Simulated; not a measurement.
# Excited configurations of Cu⁺

How tightly is the outer electron of Cu⁺ held in higher orbitals? Ground state, ion and excited configurations are run in turn.

Program: a radial shooting solver on a logarithmic mesh, Libxc functionals. Level of theory: non-relativistic Kohn-Sham, LDA (Slater exchange, Perdew-Wang correlation), spin-polarised, spherical densities, point nucleus; open shells are filled with parallel spins first. These are calculated values, not measurements, unless marked.

### 1 What is computed

```
element       : copper (Z = 29)
charge        : +1
electrons     : 28
configuration : [Ar] 3d10
```

Outer shells as boxes (Hund's rule):

Cu⁺
```
[Ar] core
3d [↑↓][↑↓][↑↓][↑↓][↑↓]
```

### 2 Ground configuration: [Ar] 3d10

Settings of this run:

```text
Z 29
configuration [Ar] 3d10
relativity non-relativistic
functional lda,pw
spin polarised
nucleus point
```

### 3 The ion: [Ar] 3d9

Settings of this run:

```text
Z 29
configuration [Ar] 3d9
relativity non-relativistic
functional lda,pw
spin polarised
nucleus point
```

### 4 Outer electron in 4p: [Ar] 3d9 4p1

Settings of this run:

```text
Z 29
configuration [Ar] 3d9 4p1
relativity non-relativistic
functional lda,pw
spin polarised
nucleus point
```

### 5 Outer electron in 4d: [Ar] 3d9 4d1

Settings of this run:

```text
Z 29
configuration [Ar] 3d9 4d1
relativity non-relativistic
functional lda,pw
spin polarised
nucleus point
```

### 6 Outer electron in 4f: [Ar] 3d9 4f1

Settings of this run:

```text
Z 29
configuration [Ar] 3d9 4f1
relativity non-relativistic
functional lda,pw
spin polarised
nucleus point
```

### 7 Outer electron in 5s: [Ar] 3d9 5s1

Settings of this run:

```text
Z 29
configuration [Ar] 3d9 5s1
relativity non-relativistic
functional lda,pw
spin polarised
nucleus point
```

### 8 Outer electron in 5p: [Ar] 3d9 5p1

Settings of this run:

```text
Z 29
configuration [Ar] 3d9 5p1
relativity non-relativistic
functional lda,pw
spin polarised
nucleus point
```

### 9 Outer electron in 5d: [Ar] 3d9 5d1

Settings of this run:

```text
Z 29
configuration [Ar] 3d9 5d1
relativity non-relativistic
functional lda,pw
spin polarised
nucleus point
```

### 10 Outer electron in 6p: [Ar] 3d9 6p1

Settings of this run:

```text
Z 29
configuration [Ar] 3d9 6p1
relativity non-relativistic
functional lda,pw
spin polarised
nucleus point
```

### 11 Outer electron in 7s: [Ar] 3d9 7s1

Settings of this run:

```text
Z 29
configuration [Ar] 3d9 7s1
relativity non-relativistic
functional lda,pw
spin polarised
nucleus point
```

### 12 Outer electron in 7d: [Ar] 3d9 7d1

Settings of this run:

```text
Z 29
configuration [Ar] 3d9 7d1
relativity non-relativistic
functional lda,pw
spin polarised
nucleus point
```

### 13 Outer electron in 7f: [Ar] 3d9 7f1

Settings of this run:

```text
Z 29
configuration [Ar] 3d9 7f1
relativity non-relativistic
functional lda,pw
spin polarised
nucleus point
```

Q: Predict the outcome of this session. Wanted: for each run, outer orbital; excitation; binding; n*; quantum defect; <r>.

The runs gave:

```tsv
outer orbital	excitation (eV)	binding (eV)	n*	quantum defect	<r> (bohr)
4p	9.265	12.324	2.101	1.899	3.075
4d	15.462	6.128	2.980	1.020	5.295
4f	18.068	3.521	3.931	0.069	8.740
5s	14.288	7.302	2.730	2.270	5.815
5p	15.854	5.735	3.080	1.920	6.965
5d	17.989	3.601	3.888	1.112	10.29
6p	18.238	3.352	4.029	1.971	12.23
7s	19.041	2.548	4.621	2.379	16.73
7d	19.930	1.660	5.726	1.274	24.47
7f	20.357	1.233	6.645	0.355	32.01
```

In words: Binding is E(ion) − E, and n* = 2/√(2·binding) in atomic units. The Δ-SCF energy to the ion that was run is 21.590 eV (NIST's first ionisation energy, to the ion's ground state: 20.292 eV, measured). Mean quantum defects: p 1.93, d 1.14, f 0.21, s 2.32. They fall with l, since high-l orbitals stay out of the core. Self-interaction in the functional shifts them, so they are the method's values and not measured ones. Open shells are spherical and high-spin; term and fine-structure splittings are not resolved.

**Sources of the measured values.**

From NIST: ionisation energy of Cu⁺ 20.2924 eV.

Cost: 12 timed runs behind this took 0.18 to 0.21 s of wall time each (median 0.19 s), on one thread (processor not recorded).
